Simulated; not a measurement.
**FePt: pulling the crystal apart**

The task, for FePt: open the crystal across a (0 0 1) plane.

Computed with an electronic-structure code (DFT PBE, scalar-relativistic, plane waves, PAW, unless a step's input says otherwise).

2 further runs of the same task are left out: 2 set aside as unsound or not needed.

### Step 1. The starting structure

Symmetry: P4/mmm, No. 123, tetragonal system. The conventional cell has a = 2.729 Å, b = 2.729 Å, c = 3.766 Å, α = 90.00°, β = 90.00°, γ = 90.00°. Fe (site symmetry 4/mmm) is surrounded by 8 Pt at 2.70 Å and 4 Fe at 2.73 Å. Pt (site symmetry 4/mmm) is surrounded by 8 Fe at 2.70 Å and 4 Pt at 2.73 Å.

Structure file:

```
Fe Pt
1.0
    -2.72882    0.00000    0.00000
     0.00000   -2.72882    0.00000
     0.00000    0.00000   11.29915
Fe Pt
3 3
Cartesian
  -1.3644 -1.3644 1.8832
  -1.3644 -1.3644 5.6496
  -1.3644 -1.3644 9.4160
  -2.7288 -2.7288 0.0000
  -2.7288 -2.7288 3.7664
  -2.7288 -2.7288 7.5328
```

It is built from the cell relaxed beforehand with the same method (14.02 Å³/atom).

### Step 2. The reference: the undisturbed cell on the scan's mesh

Contents of input.yaml:

```yaml
crystal:
  lattice:
    - [-2.7288184736, 0.0, 0.0]
    - [0.0, -2.7288184736, 0.0]
    - [0.0, 0.0, 11.2991468781]
  atoms:
    - { symbol: Fe, position: [0.5, 0.5, 0.1666666667], spin: 3.28 }
    - { symbol: Fe, position: [0.5, 0.5, 0.5], spin: 3.28 }
    - { symbol: Fe, position: [0.5, 0.5, 0.8333333333], spin: 3.28 }
    - { symbol: Pt, position: [1.0, 1.0, 0.0], spin: 0.42 }
    - { symbol: Pt, position: [1.0, 1.0, 0.3333333333], spin: 0.42 }
    - { symbol: Pt, position: [1.0, 1.0, 0.6666666667], spin: 0.42 }
basis:
  ecutwfc: 420
kpoints:
  mp_grid: { grid: [21, 21, 6] }
hamiltonian:
  xc: pbe
scf:
  occupations: { method: gaussian, width: 0.15 }
output:
  forces: true
  stress: true
  eigenvalues: true
  populations: true
  write_density: true
  write_potential: true
  elf: true
  volumetric_format: npy
magnetization:
  spin_polarized: true
```

The run is started by

```bash
> dft run input.yaml --threads 2 --pin off --max-ram 5120MiB --backend cpu --events-out ev --progress --plain --runs-dir out
```

Output, shortened:

```text
Warning: RAYON_NUM_THREADS=2 ignored (pool sized by the plan → 2); use --threads N
[...]
Pseudopotentials: kind: paw
Pseudopotential: Fe, paw, valence charge 16, recommended cutoff 420 eV (normal), Fe.paw
Pseudopotential: Pt, paw, valence charge 18, recommended cutoff 420 eV (normal), Pt.paw
Functional definition: PBE
[...]
Crystal: 6 atoms, lattice volume = 84.139 Å³
Basis set: ecut = 420 eV, 1673 PW (Γ), exchange–correlation on 40×40×160 points (8 copies of the dense FFT grid, shifted against one another)
Bands: 68, of which v1, the nominal top of the filled ones, is band 51 counted from 1 (50 counted from 0)
Symmetry: 48 space group operations
Space group: P4/mmm (ITA 123), of the structure as read, at distance tolerance 4.4e-5 Å
Magnetic group: BNS 123.339 (UNI 999), of the structure as read, at distance tolerance 4.4e-5 Å
k-points: 264 of 2646
[...]
Starting moments: Σ|m| = 11.1 μB on 6 of 6 sites
[...]
SCF iter   1: F=—  HF=-51011.521151 eV  |F-HF|=—  |Δ(HF+E_count)|=         —  Δρ=5.00e-2 (↑3.61e-2 ↓5.00e-2)  dr2=6.53e0  dr2_m=1.61e-1  M=10.045 μB ∫|m|=10.239 μB  β_m=0.30  ethr=3.10e-3  ⟨swp⟩=5.2  Hψ=112159  notcnv=0  defer=680
[...]
spin=Collinear: Kerker preconditioning applied to the charge; magnetization (m = ρ↑ − ρ↓) channel mixes plain (no charge-response kernel on spin).
[...]
SCF converged after 12 iterations
Magnetization: 9.8976 μB (55.9488 up, 46.0512 down)
Absolute magnetization: 10.4313 μB (∫|ρ↑−ρ↓|, with the PAW one-centre terms)
Spin contamination: 0.2755 ħ² per cell (⟨S²⟩ above its minimum at these occupations)
Per-site moments (μB) at R_I (Å): [(2.9835091603129222, 1.1121931776908072), (2.9835091603129222, 1.1121931776908072), (2.9835091603129222, 1.1121931776908072), (0.382469739853684, 1.1121931776908072), (0.382469739853684, 1.1121931776908072), (0.382469739853684, 1.1121931776908072)]
Free energy (F): -51011.900625 eV
[...]
E sigma→0 (E₀):  -51011.878088 eV
Entropy (-TS):   -0.045076 eV (-7.513 meV/atom)
Fermi energy:    20.151466 eV
[...]
--- Forces (eV/Å), atoms counted from 1 ---
  atom   1  Fe    -0.00000000    -0.00000000     0.00000000
  atom   2  Fe    -0.00000000     0.00000000     0.00000000
  atom   3  Fe     0.00000000    -0.00000000     0.00000000
  atom   4  Pt    -0.00000000     0.00000000     0.00000000
  atom   5  Pt    -0.00000000     0.00000000     0.00000000
  atom   6  Pt     0.00000000    -0.00000000     0.00000000
[...]
--- Stress (GPa, compression-positive) ---
        0.075927      -0.000000       0.000000
        0.000000       0.075927       0.000000
        0.000000       0.000000      -0.009900
  P = ⅓ Tr σ = 0.0473 GPa (0.473 kbar)
--- Band table (eV; the first three rows and the last of 528) ---
[...]
--- Löwdin populations: 6 sites ---
  site symbol       q [e]    m [muB]
     0     Fe     15.5794     2.9760
     1     Fe     15.5794     2.9760
     2     Fe     15.5794     2.9760
     3     Pt     18.0346     0.4146
     4     Pt     18.0346     0.4146
     5     Pt     18.0346     0.4146
  spilling = 0.011353 (of n_electrons = 102.000000)
```

It took 2.4 min on 2 threads of Arm Neoverse V2, shared host; peak memory 1.9 GiB.

Site by site:

```csv
atom,moment in the atom's sphere (μB),Löwdin electrons
Fe1,2.98,15.58
Fe2,2.98,15.58
Fe3,2.98,15.58
Pt4,0.38,18.03
Pt5,0.38,18.03
Pt6,0.38,18.03
```

The Löwdin counts miss 1.16 of the 102 electrons, which the atomic orbitals do not span, so they are no charges.

Density in a lattice plane of the grid's cell (edges 2.73 and 11.30 Å, at 0.000 of the third edge), which holds Pt.

Ten even steps from ' ' (0.16 e/Å³) to '@' (11.99 e/Å³):
```
==::      ::
            
            
            
            
##==      ==
@@++      ++
::..      ..
            
            
            
::..      ..
@@++      ++
##==      ==
            
            
            
            
==::      ::
@@**..  ..**
```
Columns run along the first of these edges and rows up along the second, over one cell in 6 and 20 even steps from the bottom left corner. Atoms in the plane (fractional): Pt at (0.00, 0.00), Pt at (0.00, 0.33), Pt at (0.00, 0.67).

ELF in the same plane.

Ten even steps from '0' (0.23) to '9' (0.67):
```
861116
111111
000000
001110
321112
981118
992129
641114
111111
000000
111111
641114
992129
981118
321112
001110
000000
111111
861116
992129
```
Columns run along the first of these edges and rows up along the second, over one cell in 6 and 20 even steps from the bottom left corner. Atoms in the plane (fractional): Pt at (0.00, 0.00), Pt at (0.00, 0.33), Pt at (0.00, 0.67).

Both are smooth fields of the valence electrons: close to the nuclei they are not physical.

Spin density (up less down) in a lattice plane of the grid's cell (edges 2.73 and 11.30 Å, at 0.000 of the third edge), which holds Pt.

Values in e/Å³, 12 rows by 6 columns:
```
 0.05  0.01 -0.01 -0.02 -0.01  0.01
-0.02 -0.01  0.00  0.00  0.00 -0.01
 0.05  0.01 -0.01 -0.02 -0.01  0.01
 0.16  0.19  0.07  0.00  0.07  0.19
 0.05  0.01 -0.01 -0.02 -0.01  0.01
-0.02 -0.01  0.00  0.00  0.00 -0.01
 0.05  0.01 -0.01 -0.02 -0.01  0.01
 0.16  0.19  0.07  0.00  0.07  0.19
 0.05  0.01 -0.01 -0.02 -0.01  0.01
-0.02 -0.01  0.00  0.00  0.00 -0.01
 0.05  0.01 -0.01 -0.02 -0.01  0.01
 0.16  0.19  0.07  0.00  0.07  0.19
```
Columns run along the first of these edges and rows up along the second, over one cell in 6 and 12 even steps from the bottom left corner. Atoms in the plane (fractional): Pt at (0.00, 0.00), Pt at (0.00, 0.33), Pt at (0.00, 0.67).

The cell is repeated 3 times, 6 atoms in all. Reference values: F = -51011.9006 eV; pressure 0.05 GPa; largest force 0.000 eV/Å; gap on the mesh none (metal).

### Step 3. The scan: pulling the crystal apart

The cut lies on the cell's a–b face, a (0 0 1) plane of area 7.45 Å², between layers 1.88 Å apart (Pt below, Fe above); the cell is 11.3 Å thick. Vector c is lengthened by d along the normal with the atoms' Cartesian places fixed: one unrelaxed cut per cell.

(Continued in part 2 of 2.)
